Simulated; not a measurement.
# BGeHCl (quartet): wave-function methods side by side at distance B2–Ge3 = 2.449 Å, cc-pVDZ

How much of the correlation energy of BGeHCl (quartet) does each wave-function method recover here?

The runs use an electronic-structure code, Gaussian basis; cc-pVDZ, core rule «outside noble gas», up to 20 orbitals frozen.

The runs, in order: UHF; CCSD(T) on ROHF; CCSD(T) on UHF; BCCD(T) on ROHF; CISD; CCSDT(Q) on ROHF; CCSDT(Q) on UHF; CASSCF and MRCISD+Q, 5 electrons in 5 orbitals; CASSCF and NEVPT2, 5 electrons in 5 orbitals.

23 further runs of the same task are left out: 1 for a mislabelled method, 18 that didn't finish, 4 set aside as unsound or not needed.

### 1 What is computed

The geometry derives from a PBE0/def2-TZVP stationary point (not a proven minimum). One bond is set to the value named and the two fragments are kept rigid. No spin-orbit coupling is included. The filled d shell of Ge may be among the frozen orbitals whatever the setting's name suggests; the logs give the count.

4 atoms, charge 0, spin multiplicity 4.

Atoms are counted from 1 here; the program's logs count them from 0.

Bond lengths: Cl1–B2 1.724 Å, B2–Ge3 2.449 Å, Ge3–H4 1.547 Å. Angles: Cl1–B2–Ge3 123.1°, B2–Ge3–H4 123.1°.

In the tables R marks a restricted open-shell determinant and U an unrestricted one; 'pair' is the active space of 5 electrons in 5 orbitals; energies count from the table's Hartree-Fock row.

### 2 UHF

in.yaml reads:

```yaml
crystal:
  periodic: [false, false, false]
  atoms:
    - {symbol: Cl, position_ang: [0.000000, 0.015808, 2.405504]}
    - {symbol: B, position_ang: [0.000000, 0.909204, 0.930622]}
    - {symbol: Ge, position_ang: [0.000000, -0.152061, -1.276484]}
    - {symbol: H, position_ang: [0.000000, 0.650692, -2.598868]}
basis:
  gaussian: {orbitals: cc-pVDZ}
magnetization: {spin_polarized: true, initial_magnetization: 3}
hamiltonian: {xc: hf}
output: {orbitals: {seedname: orbitals}}
```

Launch:

```
$ dft run in.yaml --threads 1 --pin off --events-out ev --progress --plain --max-ram 2393MiB
```

Log:

```text
Functional definition: HF
  name "HF"
  cite "Fock, Z. Phys. 61, 126 (1930) doi:10.1007/BF01340294"
  parent pbe
  exchange = exact_x
  correlation = 0
699 factors; integrals over basis functions are off by at most 1.1e-3 eV
mean field evaluation 1: about -69659.2617 eV, gradient 9.4e0 eV
mean field evaluation 2: about -69659.2900 eV, gradient 9.5e0 eV
mean field evaluation 4: about -69660.9603 eV, gradient 2.7e0 eV
mean field evaluation 8: about -69661.1749 eV, gradient 2.2e-1 eV
mean field evaluation 16: about -69661.1785 eV, gradient 2.5e-5 eV
mean field evaluation 32: about -69660.1702 eV, gradient 9.9e-1 eV
mean field evaluation 64: about -69657.1077 eV, gradient 5.6e0 eV
mean field evaluation 96: about -69660.0514 eV, gradient 4.1e0 eV
mean field -69661.17847148 eV, -2560.0010907842 hartree, gradient 2.5e-5 eV, S^2 3.762789; 1 other end points of the search recorded, 0 dependent functions left out
reference -69661.17847148 eV, -2560.0010907842 hartree; 29, 26 occupied and 35, 38 virtual orbitals, 699 factors
Total energy: -69661.17847148 eV, -2560.0010907842 hartree
```

Wall time 2.9 s (1 thread of Arm Neoverse V1, shared host).

From the report: ⟨S²⟩ of the determinant 3.763 (pure quartet: 3.75).

### 3 CCSD(T) on ROHF

in.yaml, as its differences from that of step 2:

```diff
@@ -9,4 +9,3 @@
   gaussian: {orbitals: cc-pVDZ}
-magnetization: {spin_polarized: true, initial_magnetization: 3}
-hamiltonian: {xc: hf}
-output: {orbitals: {seedname: orbitals}}
+magnetization: {spin_polarized: false, initial_magnetization: 3}
+correlation: {method: ccsd_t, electrons: outside_noble_gas}
```

Launched as before.

Log, shortened:

```text
Functional definition: HF
  name "HF"
  cite "Fock, Z. Phys. 61, 126 (1930) doi:10.1007/BF01340294"
  parent pbe
[...]
699 factors; integrals over basis functions are off by at most 1.1e-3 eV
[...]
mean field -69661.07786455 eV, -2559.9973935477 hartree, gradient 6.0e-6 eV, S^2 3.750000; 2 other end points of the search recorded, 0 dependent functions left out
[...]
20 core orbitals not correlated: weight in the atoms' cores, before any rotation towards them, 1.000 or more for the frozen orbitals, at most 0.000 for the correlated occupied ones
reference -69661.07786455 eV, -2559.9973935477 hartree; 9, 6 occupied and 35, 38 virtual orbitals, 699 factors
second order -6.89643123 eV of doubles, -0.05757314 eV of singles
cycle   1  -7.61502285 eV  change   -6.6e-1 eV  update   8.9e-2
[...]
cycle  13  -7.97845573 eV  change    1.1e-6 eV  update   1.5e-5
perturbative correction -0.27355192 eV, -0.0100528476 hartree
Total energy: -69669.32987220 eV, -2560.3006492355 hartree
```

It took 8.5 s on 1 thread of Arm Neoverse V1, shared host.

From the report: correlation -8.2520 eV; T1 0.029; largest double amplitude 0.06.

### 4 CCSD(T) on UHF

in.yaml, as its differences from that of step 3:

```diff
@@ -9,3 +9,3 @@
   gaussian: {orbitals: cc-pVDZ}
-magnetization: {spin_polarized: false, initial_magnetization: 3}
+magnetization: {spin_polarized: true, initial_magnetization: 3}
 correlation: {method: ccsd_t, electrons: outside_noble_gas}
```

Launched as before.

Log, shortened:

```text
Functional definition: HF
  name "HF"
  cite "Fock, Z. Phys. 61, 126 (1930) doi:10.1007/BF01340294"
  parent pbe
[...]
699 factors; integrals over basis functions are off by at most 1.1e-3 eV
[...]
mean field -69661.17847148 eV, -2560.0010907842 hartree, gradient 2.3e-6 eV, S^2 3.762789; 6 other end points of the search recorded, 0 dependent functions left out
determinant -69661.17847148 eV, -2560.0010907842 hartree, with singles and doubles -69669.06705973 eV, -2560.2909910554 hartree
determinant -69659.99196242 eV, -2559.9574873806 hartree, with singles and doubles -69667.66804402 eV, -2560.2395781763 hartree
determinant -69658.19895442 eV, -2559.8915955517 hartree, with singles and doubles -69666.43553538 eV, -2560.1942843193 hartree
20 core orbitals not correlated: weight in the atoms' cores, before any rotation towards them, 1.000 or more for the frozen orbitals, at most 0.000 for the correlated occupied ones
reference -69661.17847148 eV, -2560.0010907842 hartree; 9, 6 occupied and 35, 38 virtual orbitals, 699 factors
second order -6.86332660 eV of doubles, -0.00000000 eV of singles
cycle   1  -7.88880062 eV  change   -2.1e-4 eV  update   2.5e-3
[...]
cycle   9  -7.89022966 eV  change    3.5e-6 eV  update   8.8e-6
perturbative correction -0.27125054 eV, -0.0099682733 hartree
Total energy: -69669.33995168 eV, -2560.3010196495 hartree
```

It took 7.5 s on 1 thread of Arm Neoverse V1, shared host.

From the report: ⟨S²⟩ of the determinant 3.763 (pure quartet: 3.75); correlation -8.1615 eV; T1 0.027; largest double amplitude 0.06.

### 5 BCCD(T) on ROHF

in.yaml, as its differences from that of step 4:

```diff
@@ -9,3 +9,3 @@
   gaussian: {orbitals: cc-pVDZ}
-magnetization: {spin_polarized: true, initial_magnetization: 3}
-correlation: {method: ccsd_t, electrons: outside_noble_gas}
+magnetization: {spin_polarized: false, initial_magnetization: 3}
+correlation: {method: bccd_t, electrons: outside_noble_gas}
```

Same command.

Log, shortened:

```text
Functional definition: HF
  name "HF"
  cite "Fock, Z. Phys. 61, 126 (1930) doi:10.1007/BF01340294"
  parent pbe
[...]
699 factors; integrals over basis functions are off by at most 1.1e-3 eV
[...]
mean field -69661.07786455 eV, -2559.9973935477 hartree, gradient 6.0e-6 eV, S^2 3.750000; 2 other end points of the search recorded, 0 dependent functions left out
[...]
20 core orbitals not correlated: weight in the atoms' cores, before any rotation towards them, 1.000 or more for the frozen orbitals, at most 0.000 for the correlated occupied ones
reference -69661.07786455 eV, -2559.9973935477 hartree; 9, 6 occupied and 35, 38 virtual orbitals, 699 factors
second order -6.89643123 eV of doubles, -0.05757314 eV of singles
cycle   1  -7.64147949 eV  change   -6.9e-1 eV  update   8.8e-2
[...]
cycle  15  -7.95518826 eV  change    3.3e-6 eV  update   5.4e-6
perturbative correction -0.30070694 eV, -0.0110507763 hartree
Total energy: -69669.33375975 eV, -2560.3007921002 hartree
```

Run time: 9 s. Hardware: 1 thread of Arm Neoverse V1, shared host.

From the report: correlation -8.2559 eV; largest double amplitude 0.06.

### 6 CISD

in.yaml, as its differences from that of step 5:

```diff
@@ -10,2 +10,2 @@
 magnetization: {spin_polarized: false, initial_magnetization: 3}
-correlation: {method: bccd_t, electrons: outside_noble_gas}
+correlation: {active_space: {ras: {orbitals: [6, 3, 35], electrons: 15, max_holes: 2, max_particles: 2}, fixed_orbitals: true}}
```

The command is unchanged.

Log:

```text
Functional definition: HF
  name "HF"
  cite "Fock, Z. Phys. 61, 126 (1930) doi:10.1007/BF01340294"
  parent pbe
  exchange = exact_x
  correlation = 0
699 factors; integrals over basis functions are off by at most 1.1e-3 eV
mean field evaluation 1: about -69659.3328 eV, gradient 1.1e1 eV
mean field evaluation 2: about -69659.3602 eV, gradient 1.2e1 eV
mean field evaluation 4: about -69660.9410 eV, gradient 2.6e0 eV
mean field evaluation 8: about -69661.0751 eV, gradient 4.3e-1 eV
mean field evaluation 16: about -69660.9390 eV, gradient 1.8e0 eV
mean field -69661.07786455 eV, -2559.9973935477 hartree, gradient 6.0e-6 eV, S^2 3.750000; 2 other end points of the search recorded, 0 dependent functions left out
reference -69661.07786455 eV, -2559.9973935477 hartree; 29, 26 occupied and 35, 38 virtual orbitals, 699 factors
state -69668.24059068 eV, -2560.2606188778 hartree
Total energy: -69668.24059068 eV, -2560.2606188778 hartree
```

Run time: 28 s. Hardware: 1 thread of Arm Neoverse V1, shared host.

From the report: 293,138 determinants.

### 7 CCSDT(Q) on ROHF

in.yaml, as its differences from that of step 6:

```diff
@@ -10,2 +10,2 @@
 magnetization: {spin_polarized: false, initial_magnetization: 3}
-correlation: {active_space: {ras: {orbitals: [6, 3, 35], electrons: 15, max_holes: 2, max_particles: 2}, fixed_orbitals: true}}
+correlation: {method: ccsdt_q, electrons: outside_noble_gas}
```

The command is unchanged.

Log, shortened:

```text
Functional definition: HF
  name "HF"
  cite "Fock, Z. Phys. 61, 126 (1930) doi:10.1007/BF01340294"
  parent pbe
[...]
1249 factors; integrals over basis functions are off by at most 1.6e-7 eV
[...]
mean field -69661.07795431 eV, -2559.9973968464 hartree, gradient 9.0e-6 eV, S^2 3.750000; 2 other end points of the search recorded, 0 dependent functions left out
[...]
20 core orbitals not correlated: weight in the atoms' cores, before any rotation towards them, 1.000 or more for the frozen orbitals, at most 0.000 for the correlated occupied ones
reference -69661.07795431 eV, -2559.9973968464 hartree; 9, 6 occupied and 35, 38 virtual orbitals, 1249 factors
second order -6.89646090 eV of doubles, -0.05757291 eV of singles
cycle   1  -7.61503513 eV  change   -6.6e-1 eV  update   1.0e-1
[...]
cycle  21  -8.30513970 eV  change   -3.0e-7 eV  update   1.2e-6
perturbative correction -0.01763687 eV, -0.0006481431 hartree
Total energy: -69669.40073088 eV, -2560.3032532440 hartree
```

It took 97 s on 1 thread of Arm Neoverse V1, shared host; peak memory 1 GiB.

From the report: correlation -8.3228 eV; T1 0.032; largest double amplitude 0.08.

### 8 CCSDT(Q) on UHF

in.yaml, as its differences from that of step 7:

```diff
@@ -9,3 +9,3 @@
   gaussian: {orbitals: cc-pVDZ}
-magnetization: {spin_polarized: false, initial_magnetization: 3}
+magnetization: {spin_polarized: true, initial_magnetization: 3}
 correlation: {method: ccsdt_q, electrons: outside_noble_gas}
```

Launched as before.

Log, shortened:

```text
Functional definition: HF
  name "HF"
  cite "Fock, Z. Phys. 61, 126 (1930) doi:10.1007/BF01340294"
  parent pbe
[...]
1249 factors; integrals over basis functions are off by at most 1.6e-7 eV
[...]
mean field -69661.17856037 eV, -2560.0010940508 hartree, gradient 3.1e-6 eV, S^2 3.762788; 4 other end points of the search recorded, 0 dependent functions left out
determinant -69661.17856037 eV, -2560.0010940508 hartree, with singles and doubles -69669.06715732 eV, -2560.2909946418 hartree
determinant -69659.99206814 eV, -2559.9574912655 hartree, with singles and doubles -69667.66815965 eV, -2560.2395824257 hartree
determinant -69658.19904728 eV, -2559.8915989644 hartree, with singles and doubles -69666.43564132 eV, -2560.1942882124 hartree
20 core orbitals not correlated: weight in the atoms' cores, before any rotation towards them, 1.000 or more for the frozen orbitals, at most 0.000 for the correlated occupied ones
reference -69661.17856037 eV, -2560.0010940508 hartree; 9, 6 occupied and 35, 38 virtual orbitals, 1249 factors
second order -6.86335651 eV of doubles, -0.00000000 eV of singles
cycle   1  -7.52260051 eV  change   -6.6e-1 eV  update   9.9e-2
[...]
cycle  21  -8.21460497 eV  change   -4.6e-7 eV  update   1.3e-6
perturbative correction -0.02079965 eV, -0.0007643730 hartree
Total energy: -69669.41396499 eV, -2560.3037395883 hartree
```

Run time: 81 s. Hardware: 1 thread of Arm Neoverse V1, shared host; peak memory 0.77 GiB.

From the report: ⟨S²⟩ of the determinant 3.763 (pure quartet: 3.75); correlation -8.2354 eV; T1 0.030; largest double amplitude 0.08.

### 9 CASSCF and MRCISD+Q, 5 electrons in 5 orbitals

in.yaml, as its differences from that of step 8:

```diff
@@ -9,3 +9,3 @@
   gaussian: {orbitals: cc-pVDZ}
-magnetization: {spin_polarized: true, initial_magnetization: 3}
-correlation: {method: ccsdt_q, electrons: outside_noble_gas}
+magnetization: {spin_polarized: false, initial_magnetization: 3}
+correlation: {method: fic_mrcisd_q, electrons: outside_noble_gas, active_space: {window: {electrons: 5, orbitals: 5}}}
```

Same command.

Log, shortened:

```text
Functional definition: HF
  name "HF"
  cite "Fock, Z. Phys. 61, 126 (1930) doi:10.1007/BF01340294"
  parent pbe
[...]
699 factors; integrals over basis functions are off by at most 1.1e-3 eV
[...]
mean field -69661.07786455 eV, -2559.9973935477 hartree, gradient 6.0e-6 eV, S^2 3.750000; 2 other end points of the search recorded, 0 dependent functions left out
reference -69661.07786455 eV, -2559.9973935477 hartree; 29, 26 occupied and 35, 38 virtual orbitals, 699 factors
state -69661.55447548 eV, -2560.0149086765 hartree
contracted CI cycle   1: correlation 0.00000000 eV, 0.0000000000 hartree, residual 2.10e1 eV
contracted CI cycle   2: correlation -6.55890267 eV, -0.2410352274 hartree, residual 3.14e0 eV
contracted CI cycle   3: correlation -6.75791070 eV, -0.2483486377 hartree, residual 9.71e-1 eV
contracted CI cycle   4: correlation -6.77634889 eV, -0.2490262284 hartree, residual 2.72e-1 eV
contracted CI cycle   5: correlation -6.77812723 eV, -0.2490915813 hartree, residual 9.00e-2 eV
contracted CI cycle   6: correlation -6.77831847 eV, -0.2490986091 hartree, residual 3.05e-2 eV
contracted CI cycle   7: correlation -6.77834052 eV, -0.2490994196 hartree, residual 1.15e-2 eV
contracted CI cycle   8: correlation -6.77834368 eV, -0.2490995357 hartree, residual 4.14e-3 eV
contracted CI cycle   9: correlation -6.77834407 eV, -0.2490995501 hartree, residual 1.30e-3 eV
contracted CI cycle  10: correlation -6.77834411 eV, -0.2490995514 hartree, residual 4.10e-4 eV
state -69661.55447548 eV, -2560.0149086765 hartree; corrected -69669.17777372 eV, -2560.2950597196 hartree
Total energy: -69669.17777372 eV, -2560.2950597196 hartree
```

It took 4.9 s on 1 thread of Arm Neoverse V1, shared host.

From the report: 17 determinants; active occupations 1.96, 1.01, 1.00, 0.99, 0.04.

### 10 CASSCF and NEVPT2, 5 electrons in 5 orbitals

in.yaml, as its differences from that of step 9:

```diff
@@ -10,2 +10,2 @@
 magnetization: {spin_polarized: false, initial_magnetization: 3}
-correlation: {method: fic_mrcisd_q, electrons: outside_noble_gas, active_space: {window: {electrons: 5, orbitals: 5}}}
+correlation: {method: sc_nevpt2, electrons: outside_noble_gas, active_space: {window: {electrons: 5, orbitals: 5}}}
```

Same command.

Log:

```text
Functional definition: HF
  name "HF"
  cite "Fock, Z. Phys. 61, 126 (1930) doi:10.1007/BF01340294"
  parent pbe
  exchange = exact_x
  correlation = 0
699 factors; integrals over basis functions are off by at most 1.1e-3 eV
mean field evaluation 1: about -69659.3328 eV, gradient 1.1e1 eV
mean field evaluation 2: about -69659.3602 eV, gradient 1.2e1 eV
mean field evaluation 4: about -69660.9410 eV, gradient 2.6e0 eV
mean field evaluation 8: about -69661.0751 eV, gradient 4.3e-1 eV
mean field evaluation 16: about -69660.9390 eV, gradient 1.8e0 eV
mean field -69661.07786455 eV, -2559.9973935477 hartree, gradient 6.0e-6 eV, S^2 3.750000; 2 other end points of the search recorded, 0 dependent functions left out
reference -69661.07786455 eV, -2559.9973935477 hartree; 29, 26 occupied and 35, 38 virtual orbitals, 699 factors
state -69661.55447548 eV, -2560.0149086765 hartree
state -69661.55447548 eV, -2560.0149086765 hartree; corrected -69667.99727528 eV, -2560.2516772021 hartree
Total energy: -69667.99727528 eV, -2560.2516772021 hartree
```

It took 4.2 s on 1 thread of Arm Neoverse V1, shared host.

From the report: 17 determinants; active occupations 1.96, 1.01, 1.00, 0.99, 0.04.

### 11 Misses and costs

The yardstick is UCCSDT(Q), where the cluster series has nearly closed. Rows without a time come out of other runs: HF, MP2 and CCSD of CCSD(T), CCSDT of CCSDT(Q), CASSCF and MRCISD of the multireference runs.

| method | energy from the lowest RHF (meV) | from UCCSDT(Q) (meV) | time |
| --- | --- | --- | --- |
| RHF | 0.0 | +8336.1 |  |
| UHF | -100.6 | +8235.5 |  |
| RMP2 | -6954.0 | +1382.1 |  |
| UMP2 | -6963.9 | +1372.2 |  |
| CISD | -7162.7 | +1173.4 | 28 s |
| RCCSD | -7978.5 | +357.6 |  |
| UCCSD | -7990.8 | +345.3 |  |
| RCCSD(T) | -8252.0 | +84.1 | 8.5 s |
| UCCSD(T) | -8262.1 | +74.0 | 7.5 s |
| BCCD(T) | -8255.9 | +80.2 | 9 s |
| RCCSDT | -8305.2 | +30.9 |  |
| UCCSDT | -8315.3 | +20.8 |  |
| RCCSDT(Q) | -8322.9 | +13.2 | 97 s |
| UCCSDT(Q) | -8336.1 | 0 | 81 s |
| CASSCF pair | -476.6 | +7859.5 |  |
| NEVPT2 pair | -6919.4 | +1416.7 | 4.2 s |
| MRCISD pair | -7255.0 | +1081.1 |  |
| MRCISD+Q pair | -8099.9 | +236.2 | 4.9 s |

Among the levels timed on like hardware and quicker than the yardstick, those that no quicker one beats, quickest first: NEVPT2 pair (4.2 s, +1416.7 meV); MRCISD+Q pair (4.9 s, +236.2 meV); UCCSD(T) (7.5 s, +74.0 meV).

### 12 What came out

| quantity | value |
| --- | --- |
| UCCSDT(Q) below the RHF energy | -8.3361 eV |
| RMP2 from UCCSDT(Q) | +1382.1 meV |
| UMP2 from UCCSDT(Q) | +1372.2 meV |
| RCCSD from UCCSDT(Q) | +357.6 meV |
| RCCSD(T) from UCCSDT(Q) | +84.1 meV |
| UCCSD(T) from UCCSDT(Q) | +74.0 meV |
| RCCSDT(Q) from UCCSDT(Q) | +13.2 meV |
| NEVPT2 pair from UCCSDT(Q) | +1416.7 meV |
| MRCISD+Q pair from UCCSDT(Q) | +236.2 meV |
| levels within 1 kcal/mol (43 meV) | RCCSDT, UCCSDT, RCCSDT(Q) |
| T1 diagnostic | 0.029 |

RCCSD(T) lands +84.1 meV from the yardstick (1.0 % of the correlation energy). Of the multireference levels listed MRCISD+Q pair comes nearest in total energy (+236.2 meV), which doesn't show that its space is the better one. These misses are within one basis, not against nature; the frozen cores of restricted and unrestricted runs differ, which can shift their rows.

For cost: UCCSD(T) gets within 74.0 meV in 7.5 s, where UCCSDT(Q) took 81 s; the quickest level in the cost chart, NEVPT2 pair, takes 4.2 s and misses by 1416.7 meV.
